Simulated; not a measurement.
# LuCl3: what a guessed cell relaxes into, part 2 of 2

The task: take a trial cell of LuCl3 to zero force and stress.

DFT PBE, scalar-relativistic, plane waves, PAW. Earlier steps stand in the parts before.

## 4. Final relaxation

The end of the coarse run is made exact in the group found at a tolerance of 0.06 Å and reduced to its primitive cell.

input.yaml reads:

```yaml
crystal:
  lattice:
    - [0.0, 3.4324348768, 3.4324348768]
    - [3.4324348768, 0.0, 3.4324348768]
    - [3.4324348768, 3.4324348768, 0.0]
  atoms:
    - { symbol: Lu, position: [0.0, 0.0, 0.0] }
    - { symbol: Cl, position: [0.25, 0.25, 0.25] }
    - { symbol: Cl, position: [0.75, 0.75, 0.75] }
    - { symbol: Cl, position: [0.5, 0.5, 0.5] }
basis:
  ecutwfc: 420
kpoints:
  mp_grid: { grid: [8, 8, 8] }
hamiltonian:
  xc: pbe
scf:
  occupations: { method: gaussian, width: 0.02 }
output:
  forces: true
  stress: true
  eigenvalues: true
relax:
  adjacent_minimum: "off"
  f_tol: 0.01
  max_steps: 80
  cell: { stress_tol: 0.05 }
```

On the command line:

```bash
$ dft run input.yaml --threads 1 --pin off --max-ram 2048MiB --backend cpu --events-out ev --progress --plain --runs-dir out
```

Output:

```text
Warning: RAYON_NUM_THREADS=1 ignored (pool sized by the plan → 1); use --threads N
Engine: dft, aarch64-unknown-linux-gnu
Pseudopotentials: kind: paw
Pseudopotential: Lu, paw, valence charge 25, recommended cutoff 420 eV (normal), Lu.paw
Pseudopotential: Cl, paw, valence charge 7, recommended cutoff 420 eV (normal), Cl.paw
Functional definition: PBE
  parameter kappa = 0.804
  parameter beta = 0.06672455060314922
  exchange = pbe_x(kappa = kappa, mu = beta*pi^2/3)
  correlation = pbe_c(beta = beta)
Crystal: 4 atoms, lattice volume = 80.879 Å³
Basis set: ecut = 420 eV, 1591 PW (Γ), exchange–correlation on 72×72×72 points (8 copies of the dense FFT grid, shifted against one another)
Bands: 28, of which v1, the nominal top of the filled ones, is band 23 counted from 1 (22 counted from 0)
Symmetry: 48 space group operations
Space group: Fm-3m (ITA 225), of the structure as read, at distance tolerance 4.3e-5 Å
k-points: 29 of 512
Non-local potential: Lu, projectors of the file, l = 0: 3, l = 1: 2, l = 2: 2, l = 3: 3
Non-local potential: Cl, projectors of the file, l = 0: 2, l = 1: 2, l = 2: 2
PAW form: soft (Blöchl's): semilocal exchange-correlation on the pseudo side does not see the compensation charge
PAW one-centre angular grid: Lu, 590 points (default); XC on 64 Gauss nodes
PAW one-centre angular grid: Cl, 110 points (default); XC on 64 Gauss nodes
Initial density: superposition of atomic densities (neutral atoms: chi_scale 0, normalization atom), corrected by the library's trained network
Initial wavefunctions: pseudopotential atomic-orbital guess
Functional: x = pbe(κ = 0.804, μ = 0.2195149727645171), c = pbe(β = 0.06672455060314922)
SCF iter   1: F=—  HF=-17976.932918 eV  |F-HF|=—  |Δ(HF+E_count)|=         —  Δρ=2.39e-3  dr2=8.19e-3  ethr=1.77e-3  ⟨swp⟩=6.1  Hψ=3853  notcnv=0
preconditioner: auto → none  [insulator: Δε(μ)=2.365 eV  Ē_g=9.595 eV  σ=0.020 eV  W_gap=1.00  n_scr=14 (ndim 8)  ℏωp=25.5 eV  f_vac=0.000  D(μ)=0.00/eV (n_scr^D=0)  ε∞_Penn≈8.0]
SCF iter   2: F=—  HF=-17976.927583 eV  |F-HF|=—  |Δ(HF+E_count)|=   5.34e-3  Δρ=1.05e-3  dr2=7.73e-4  ethr=1.78e-5  ⟨swp⟩=3.2  Hψ=2073  notcnv=0  defer=29
SCF iter   3: F=—  HF=-17976.926490 eV  |F-HF|=—  |Δ(HF+E_count)|=   1.09e-3  Δρ=6.88e-4  dr2=3.36e-4  ethr=1.68e-6  ⟨swp⟩=3.0  Hψ=1761  notcnv=0  defer=29
SCF iter   4: F=—  HF=-17976.926583 eV  |F-HF|=—  |Δ(HF+E_count)|=   9.38e-5  Δρ=2.76e-4  dr2=3.95e-5  ethr=7.30e-7  ⟨swp⟩=2.4  Hψ=1400  notcnv=0  defer=29
SCF iter   5: F=—  HF=-17976.926611 eV  |F-HF|=—  |Δ(HF+E_count)|=   2.74e-5  Δρ=4.77e-5  dr2=7.57e-7  ethr=8.59e-8  ⟨swp⟩=2.1  Hψ=1137  notcnv=0  defer=29
SCF iter   6: F=-17976.926613 eV  HF=-17976.926613 eV  |F-HF|=1.76e-8  |Δ(HF+E_count)|=   1.74e-6  Δρ=7.55e-6  dr2=2.24e-8  ethr=2.17e-10  ⟨swp⟩=11.8  Hψ=5727  notcnv=0
SCF 1 converged in 6 iterations: F = -17976.926613 eV  dr2 = 2.24e-8
relax step   1: F+E_penalty+E_count = -17976.92661259 eV  Δ(F+E_penalty+E_count) = +0.000e0 eV  max|allowed force component| = 8.095e-18 eV/Å  Δτ_max = 0.0000 Å  P = -0.125 GPa  Ω = 80.879 Å³  (6 SCF iters, dr2 threshold 1.00e-7 eV, accepted)
Crystal: 4 atoms, lattice volume = 80.642 Å³
Initial density: handed on by an earlier stage of this run
Initial wavefunctions: those handed on with the density
iter 1 solved again at ethr=3.79e-7 eV; its pass at ethr=3.10e-3 eV (dr2=1.74e-4 eV) is discarded
SCF iter   1: F=—  HF=-17976.926741 eV  |F-HF|=—  |Δ(HF+E_count)|=         —  Δρ=2.71e-4  dr2=1.61e-4  ethr=3.79e-7  ⟨swp⟩=2.0  Hψ=4047  notcnv=0
preconditioner: auto → none  [insulator: Δε(μ)=2.406 eV  Ē_g=12.604 eV  σ=0.020 eV  W_gap=1.00  n_scr=14 (ndim 8)  ℏωp=27.4 eV  f_vac=0.000  D(μ)=0.00/eV (n_scr^D=0)  ε∞_Penn≈5.7]
SCF iter   2: F=—  HF=-17976.926690 eV  |F-HF|=—  |Δ(HF+E_count)|=   5.02e-5  Δρ=1.10e-4  dr2=1.58e-5  ethr=3.50e-7  ⟨swp⟩=2.9  Hψ=1501  notcnv=0
SCF iter   3: F=—  HF=-17976.926686 eV  |F-HF|=—  |Δ(HF+E_count)|=   4.28e-6  Δρ=4.70e-5  dr2=2.28e-6  ethr=3.45e-8  ⟨swp⟩=2.9  Hψ=1710  notcnv=0
SCF iter   4: F=—  HF=-17976.926683 eV  |F-HF|=—  |Δ(HF+E_count)|=   3.03e-6  Δρ=2.04e-5  dr2=1.72e-7  ethr=4.96e-9  ⟨swp⟩=3.0  Hψ=1652  notcnv=0
iter 5 did not close the SCF: its close was put off for the readings that it lacked (scf_convergence_deferred on its scf_iter line)
SCF iter   5: F=-17976.926683 eV  HF=-17976.926683 eV  |F-HF|=3.02e-9  |Δ(HF+E_count)|=   9.25e-8  Δρ=3.47e-6  dr2=6.54e-9  ethr=3.73e-10  ⟨swp⟩=2.1  Hψ=1439  notcnv=0
SCF iter   6: F=-17976.926683 eV  HF=-17976.926683 eV  |F-HF|=1.06e-10  |Δ(HF+E_count)|=   4.71e-9  Δρ=4.82e-7  dr2=2.08e-10  ethr=1.42e-11  ⟨swp⟩=3.9  Hψ=3833  notcnv=0
SCF 2 converged in 6 iterations: F = -17976.926683 eV  dr2 = 2.08e-10
relax step   2: F+E_penalty+E_count = -17976.92668321 eV  Δ(F+E_penalty+E_count) = -7.062e-5 eV  max|allowed force component| = 5.320e-17 eV/Å  Δτ_max = 0.0000 Å  P = +0.070 GPa  Ω = 80.642 Å³  energy of the carried Pulay correction = +2.971e-5 eV  (6 SCF iters, dr2 threshold 3.91e-8 eV, accepted)
Crystal: 4 atoms, lattice volume = 80.727 Å³
iter 1 solved again at ethr=4.96e-8 eV; its pass at ethr=3.10e-3 eV (dr2=2.28e-5 eV) is discarded
SCF iter   1: F=—  HF=-17976.926707 eV  |F-HF|=—  |Δ(HF+E_count)|=         —  Δρ=9.84e-5  dr2=2.11e-5  ethr=4.96e-8  ⟨swp⟩=2.0  Hψ=4037  notcnv=0
preconditioner: auto → none  [insulator: Δε(μ)=2.423 eV  Ē_g=12.601 eV  σ=0.020 eV  W_gap=1.00  n_scr=14 (ndim 8)  ℏωp=27.4 eV  f_vac=0.000  D(μ)=0.00/eV (n_scr^D=0)  ε∞_Penn≈5.7]
SCF iter   2: F=—  HF=-17976.926695 eV  |F-HF|=—  |Δ(HF+E_count)|=   1.26e-5  Δρ=3.95e-5  dr2=2.04e-6  ethr=4.59e-8  ⟨swp⟩=2.9  Hψ=1509  notcnv=0
SCF iter   3: F=—  HF=-17976.926692 eV  |F-HF|=—  |Δ(HF+E_count)|=   3.23e-6  Δρ=1.68e-5  dr2=2.91e-7  ethr=4.43e-9  ⟨swp⟩=2.9  Hψ=1720  notcnv=0
SCF iter   4: F=—  HF=-17976.926691 eV  |F-HF|=—  |Δ(HF+E_count)|=   3.91e-7  Δρ=7.30e-6  dr2=2.20e-8  ethr=6.34e-10  ⟨swp⟩=3.0  Hψ=1645  notcnv=0
iter 5 did not close the SCF: its close was put off for the readings that it lacked (scf_convergence_deferred on its scf_iter line)
SCF iter   5: F=-17976.926691 eV  HF=-17976.926691 eV  |F-HF|=3.86e-10  |Δ(HF+E_count)|=   1.16e-8  Δρ=1.24e-6  dr2=8.22e-10  ethr=4.77e-11  ⟨swp⟩=2.1  Hψ=1428  notcnv=0
SCF iter   6: F=-17976.926691 eV  HF=-17976.926691 eV  |F-HF|=3.64e-12  |Δ(HF+E_count)|=  6.37e-10  Δρ=1.73e-7  dr2=2.66e-11  ethr=1.79e-12  ⟨swp⟩=3.7  Hψ=3699  notcnv=0
SCF 3 converged in 6 iterations: F = -17976.926691 eV  dr2 = 2.66e-11
relax step   3: F+E_penalty+E_count = -17976.92669114 eV  Δ(F+E_penalty+E_count) = -7.932e-6 eV  max|allowed force component| = 4.048e-17 eV/Å  Δτ_max = 0.0000 Å  P = -0.000 GPa  Ω = 80.727 Å³  energy of the carried Pulay correction = +1.903e-5 eV  (6 SCF iters, dr2 threshold 1.24e-8 eV, accepted)
Initial wavefunctions: pseudopotential atomic-orbital guess (no wavefunctions were taken with the density)
iter 1 solved again at ethr=1.26e-8 eV; its pass at ethr=3.10e-3 eV (dr2=5.79e-6 eV) is discarded
SCF iter   1: F=—  HF=-17976.926679 eV  |F-HF|=—  |Δ(HF+E_count)|=         —  Δρ=1.77e-6  dr2=5.97e-10  ethr=1.26e-8  ⟨swp⟩=5.5  Hψ=7589  notcnv=0
preconditioner: auto → none  [insulator: Δε(μ)=2.419 eV  Ē_g=12.601 eV  σ=0.020 eV  W_gap=1.00  n_scr=14 (ndim 8)  ℏωp=27.4 eV  f_vac=0.000  D(μ)=0.00/eV (n_scr^D=0)  ε∞_Penn≈5.7]
SCF iter   2: F=—  HF=-17976.926677 eV  |F-HF|=—  |Δ(HF+E_count)|=   2.84e-6  Δρ=7.48e-7  dr2=1.62e-10  ethr=1.30e-12  ⟨swp⟩=4.4  Hψ=2839  notcnv=0
iter 3 did not close the SCF: its close was put off for the readings that it lacked (scf_convergence_deferred on its scf_iter line)
SCF iter   3: F=-17976.926677 eV  HF=-17976.926677 eV  |F-HF|=2.91e-11  |Δ(HF+E_count)|=  4.73e-11  Δρ=3.78e-7  dr2=2.55e-11  ethr=1.00e-12  ⟨swp⟩=2.0  Hψ=1480  notcnv=0
iter 4 did not close the SCF: its close was put off for the readings that it lacked (scf_convergence_deferred on its scf_iter line)
SCF iter   4: F=-17976.926677 eV  HF=-17976.926677 eV  |F-HF|=2.91e-11  |Δ(HF+E_count)|=  4.37e-11  Δρ=1.02e-7  dr2=4.77e-12  ethr=1.00e-12  ⟨swp⟩=2.0  Hψ=1013  notcnv=0
iter 5 did not close the SCF: its close was put off for the readings that it lacked (scf_convergence_deferred on its scf_iter line)
SCF iter   5: F=-17976.926677 eV  HF=-17976.926677 eV  |F-HF|=0.00e0  |Δ(HF+E_count)|=  1.09e-11  Δρ=4.36e-8  dr2=3.57e-13  ethr=1.00e-12  ⟨swp⟩=1.0  Hψ=813  notcnv=0
iter 6 did not close the SCF: its close was put off for the readings that it lacked (scf_convergence_deferred on its scf_iter line)
SCF iter   6: F=-17976.926677 eV  HF=-17976.926677 eV  |F-HF|=1.46e-11  |Δ(HF+E_count)|=  3.64e-12  Δρ=1.35e-8  dr2=6.01e-14  ethr=1.00e-12  ⟨swp⟩=1.0  Hψ=812  notcnv=0  recentre
SCF iter   7: F=-17976.926677 eV  HF=-17976.926677 eV  |F-HF|=3.64e-12  |Δ(HF+E_count)|=  7.28e-12  Δρ=9.71e-9  dr2=3.34e-14  ethr=1.00e-12  ⟨swp⟩=4.9  Hψ=3565  notcnv=0
SCF 4 converged in 7 iterations: F = -17976.926677 eV  dr2 = 3.34e-14
relax step   4: F+E_penalty+E_count = -17976.92667656 eV  Δ(F+E_penalty+E_count) = +1.458e-5 eV  max|allowed force component| = 5.089e-17 eV/Å  Δτ_max = 0.0000 Å  P = -0.000 GPa  Ω = 80.727 Å³  stress off target by 4.78e-4 GPa  SCF on the basis re-selected at this cell (its energy is not comparable with the rows above)  (7 SCF iters)
basis re-selected at this cell: Δ(F+E_penalty+E_count) = +1.458e-5 eV, ΔP = -0.000 GPa vs the last step (what re-selecting the basis moved, of the pressure what is left beyond the Pulay correction that the steps carried, after the strain that the cell walked since its last selection, with what the two solves' SCF thresholds leave and, on support functions, any second-order correction that the steps lacked; it is no measure of the basis error at this ecutwfc). This SCF's stress stands 4.78e-4 GPa from its target on what of the cell is left free (relax.cell.stress_tol is 5.00e-2 GPa) and its largest allowed force component is 5.09e-17 eV/Å (relax.f_tol is 1.00e-2 eV/Å): within both
SCF converged after 7 iterations
Free energy (F): -17976.926677 eV
Harris-Foulkes:  -17976.926677 eV  (|F-HF|=3.64e-12)
Internal energy: -17976.926677 eV  (E = F + TS)
E sigma→0 (E₀):  -17976.926677 eV
Fermi energy:    10.003401 eV
--- Per-component energies (eV) ---
  E_band       = -81.256069
  E_kinetic    = 897.073305
  E_local      = -7947.804679  (includes V_loc(G=0)·N_el)
  E_nonlocal   = 661.530895
  E_hartree    = 3281.966499
  E_xc         = -539.430363
  E_vxc        = -624.343792  (∫ρ·V_xc dr)
  E_paw        = -9349.310962  (= ΣΔE_a)
  E_vpaw       = 368.354915  (= ΣTr[D̂ρ^β])
  E_aug_tail   = 0.000305  (compensation charges beyond the density's cutoff)
  E_ewald      = -4980.951676
  E_smearing   = -0.000000  (= −TS)
  E_closure    = -0.000000  (closes the sum)
  Σ components = -17976.926677   (vs F -17976.926677, Δ=0.00e0)
--- Forces (eV/Å), atoms counted from 1 ---
  atom   1  Lu    -0.00000000     0.00000000    -0.00000000
  atom   2  Cl    -0.00000000     0.00000000    -0.00000000
  atom   3  Cl    -0.00000000    -0.00000000     0.00000000
  atom   4  Cl     0.00000000    -0.00000000     0.00000000
  max |Σ_I F_I| component: 1.85e-17 eV/Å
--- Stress (GPa, compression-positive) ---
       -0.000478       0.000000      -0.000000
        0.000000      -0.000478       0.000000
       -0.000000       0.000000      -0.000478
  P = ⅓ Tr σ = -0.0005 GPa (-0.005 kbar)
--- Band table (eV; the first three rows and the last of 29) ---
  k-point 0: bands = ["-48.0418", "-18.5916", "-18.5916", "-18.5916", "-6.9005", "-5.3091", "-3.7267", "3.2704", "3.2704", "3.2704", "3.3040", "3.3040", "3.3040", "3.3212", "4.6263", "4.6263", "4.6263", "5.8765", "5.8765", "5.8765", "7.9706", "7.9706", "7.9706", "11.2126", "11.2126", "12.0689", "14.3315", "14.3315"]
  k-point 1: bands = ["-48.0417", "-18.5940", "-18.5918", "-18.5918", "-6.8214", "-5.3540", "-3.7945", "3.2724", "3.2724", "3.2769", "3.3016", "3.3016", "3.3040", "3.3108", "4.5629", "4.6244", "4.6244", "5.8342", "5.8342", "6.1835", "7.6552", "7.9817", "7.9817", "11.4709", "11.4709", "12.5590", "14.1499", "14.2424"]
  k-point 2: bands = ["-48.0417", "-18.6001", "-18.5925", "-18.5925", "-6.6022", "-5.4794", "-3.9672", "3.2770", "3.2770", "3.2871", "3.2935", "3.2972", "3.2972", "3.3041", "4.5899", "4.5993", "4.5993", "5.7709", "5.7709", "6.1508", "7.8543", "8.0148", "8.0148", "12.1093", "12.1093", "13.2774", "13.5501", "14.0354"]
  k-point 28: bands = ["-48.0416", "-18.6028", "-18.6028", "-18.5966", "-5.8137", "-5.8137", "-4.5848", "3.1652", "3.2788", "3.2897", "3.2915", "3.2915", "3.2962", "3.2962", "3.4534", "4.9408", "4.9408", "5.1414", "6.7116", "7.0817", "8.2528", "8.2947", "8.2947", "12.3250", "12.5045", "12.9555", "12.9555", "13.2489"]
--- Relaxed structure (3 steps of the walk, 3 accepted, 1 SCFs on fresh bases) ---
  F+E_penalty+E_count = -17976.92667656 eV   max|allowed force component| = 5.089e-17 eV/Å   (the final SCF, on the basis selected at the relaxed cell)
  cell:  # Å, volume = 80.7272 Å³
    - [-7.165366921259423e-35, 3.4302830036684173, 3.4302830036684173]
    - [3.4302830036684173, 5.095372032895589e-35, 3.4302830036684173]
    - [3.4302830036684173, 3.4302830036684173, -3.98075940069968e-35]
  atoms:
    - { symbol: Lu, position: [1.0432967896843667e-34, -1.1262193725432309e-34, -4.810906035757224e-35] }
    - { symbol: Cl, position: [0.25, 0.25, 0.25] }
    - { symbol: Cl, position: [0.75, 0.75, 0.75] }
    - { symbol: Cl, position: [0.5, 0.5, 0.5] }
```

Run time: 19 s. Hardware: 1 thread of Arm Neoverse V1, shared host; peak memory 0.39 GiB.

The steps of the relaxation:

| step | E - E(step 1) (eV/cell) | largest force component (eV/Å) | pressure (GPa) | volume (Å³) |
| --- | --- | --- | --- | --- |
| 1 | 0.0000 | 0.0000 | -0.13 | 80.88 |
| 2 | -0.0001 | 0.0000 | 0.07 | 80.64 |
| 3 | -0.0001 | 0.0000 | 0.00 | 80.73 |
| 4 | -0.0001 | 0.0000 | 0.00 | 80.73 |

Step 1 is the start. Step 4 repeats the geometry before it on a plane-wave basis chosen anew for that cell, so its energy need not be comparable with the rows above.

Lengths and angles in the start's conventional setting:

|  | before | after | change |
| --- | --- | --- | --- |
| a (Å) | 6.865 | 6.861 | -0.1 % |
| b (Å) | 6.865 | 6.861 | -0.1 % |
| c (Å) | 6.865 | 6.861 | -0.1 % |
| volume (Å³/atom) | 20.22 | 20.18 | -0.2 % |
| shortest distance (Å) | 2.973 | 2.971 | -0.1 % |
| space group (0.01 Å) | Fm-3m | Fm-3m | same |

Forces and stress were held to the start's 48 operations: a distortion of lower symmetry was not tested.

## 5. Variant: ecutwfc 450 eV, scf.algorithm direct_min

input.yaml reads:

```yaml
crystal:
  lattice:
    - [0.0, 3.4302830037, 3.4302830037]
    - [3.4302830037, 0.0, 3.4302830037]
    - [3.4302830037, 3.4302830037, 0.0]
  atoms:
    - { symbol: Lu, position: [0.0, 0.0, 0.0] }
    - { symbol: Cl, position: [0.25, 0.25, 0.25] }
    - { symbol: Cl, position: [0.75, 0.75, 0.75] }
    - { symbol: Cl, position: [0.5, 0.5, 0.5] }
basis:
  ecutwfc: "450 eV"
kpoints:
  mp_grid: { grid: [8, 8, 8] }
hamiltonian:
  xc: pbe
scf:
  occupations: { method: gaussian, width: 0.02 }
  algorithm: direct_min
output:
  forces: true
  eigenvalues: true
  stress: true
```

On the command line:

```bash
$ dft run input.yaml --threads 1 --pin off --max-ram 2048MiB --backend cpu --events-out ev --progress --plain --runs-dir out
```

Output (excerpt; [...] marks lines left out):

```text
Warning: RAYON_NUM_THREADS=1 ignored (pool sized by the plan → 1); use --threads N
[...]
[... 4 set-up lines as earlier in the session ...]
[...]
Crystal: 4 atoms, lattice volume = 80.727 Å³
Basis set: ecut = 450 eV, 1807 PW (Γ), exchange–correlation on 72×72×72 points (8 copies of the dense FFT grid, shifted against one another)
Bands: 28, of which v1, the nominal top of the filled ones, is band 23 counted from 1 (22 counted from 0)
[... 2 set-up lines as earlier in the session ...]
k-points: 29 of 512
[...]
SCF iter   1: F=—  HF=-17976.926537 eV  |F-HF|=—  |Δ(HF+E_count)|=         —  Δρ=2.42e-3  dr2=8.37e-3  ethr=1.77e-3  ⟨swp⟩=6.1  Hψ=3156  notcnv=0
[...]
SCF converged after 5 iterations
Stability not checked: this state was not tested for a lower state beside it, because a direct minimisation reached the state, and no test of it is asked (direct_minimisation; see scf.lower_state_search)
Free energy (F): -17976.927440 eV
[...]
E sigma→0 (E₀):  -17976.927440 eV
Fermi energy:    10.003508 eV
[...]
--- Forces (eV/Å), atoms counted from 1 ---
  atom   1  Lu     0.00000000    -0.00000000    -0.00000000
  atom   2  Cl    -0.00000000     0.00000000    -0.00000000
  atom   3  Cl     0.00000000    -0.00000000     0.00000000
  atom   4  Cl     0.00000000    -0.00000000    -0.00000000
[...]
--- Stress (GPa, compression-positive) ---
       -0.000469      -0.000000       0.000000
       -0.000000      -0.000469       0.000000
        0.000000       0.000000      -0.000469
  P = ⅓ Tr σ = -0.0005 GPa (-0.005 kbar)
--- Band table (eV; the first three rows and the last of 29) ---
[... band rows left out ...]
[...]
```

It took 12 s on 1 thread of Arm Neoverse V1, shared host; peak memory 0.45 GiB.

```tsv
run	ending	energy change	pressure (GPa)	gap (eV)	force (eV/Å)	cycles	time
step 4	converged	0	0.0	2.42	0.00	-	19 s
variant	converged	-0.2 meV/atom	0.0	2.42	0.00	5	12 s
```

Changing the cutoff and solver leaves the energy as it was (-0.2 meV/atom).

## 6. Results

What follows sums up all 2 parts. Changes of volume or cell count from the first structure of part 1.

```
                                                              quantity                                                                      value
                                symmetry at the end (tolerance 0.02 Å)                                                space group Fm-3m (No. 225)
                                                     conventional cell  a = 6.861 Å, b = 6.861 Å, c = 6.861 Å, α = 90.00°, β = 90.00°, γ = 90.00°
                                                                volume                                                              20.18 Å³/atom
energy over the elements (uncorrected; H, N, O, F and Cl as molecules)                                                              -1.54 eV/atom
                                                       gap on the mesh                                                                    2.42 eV
```

**Reading.** The space group Fm-3m (No. 225) is kept, and the volume per atom shrinks by 20.1 % from the first guess. A negative formation energy is needed for stability but isn't enough; other structures and compounds were not set against it here. No finished test with a distortion of lower symmetry is shown, so the end may be a saddle point. Spin-orbit coupling is left out, which matters for the bands of Lu.
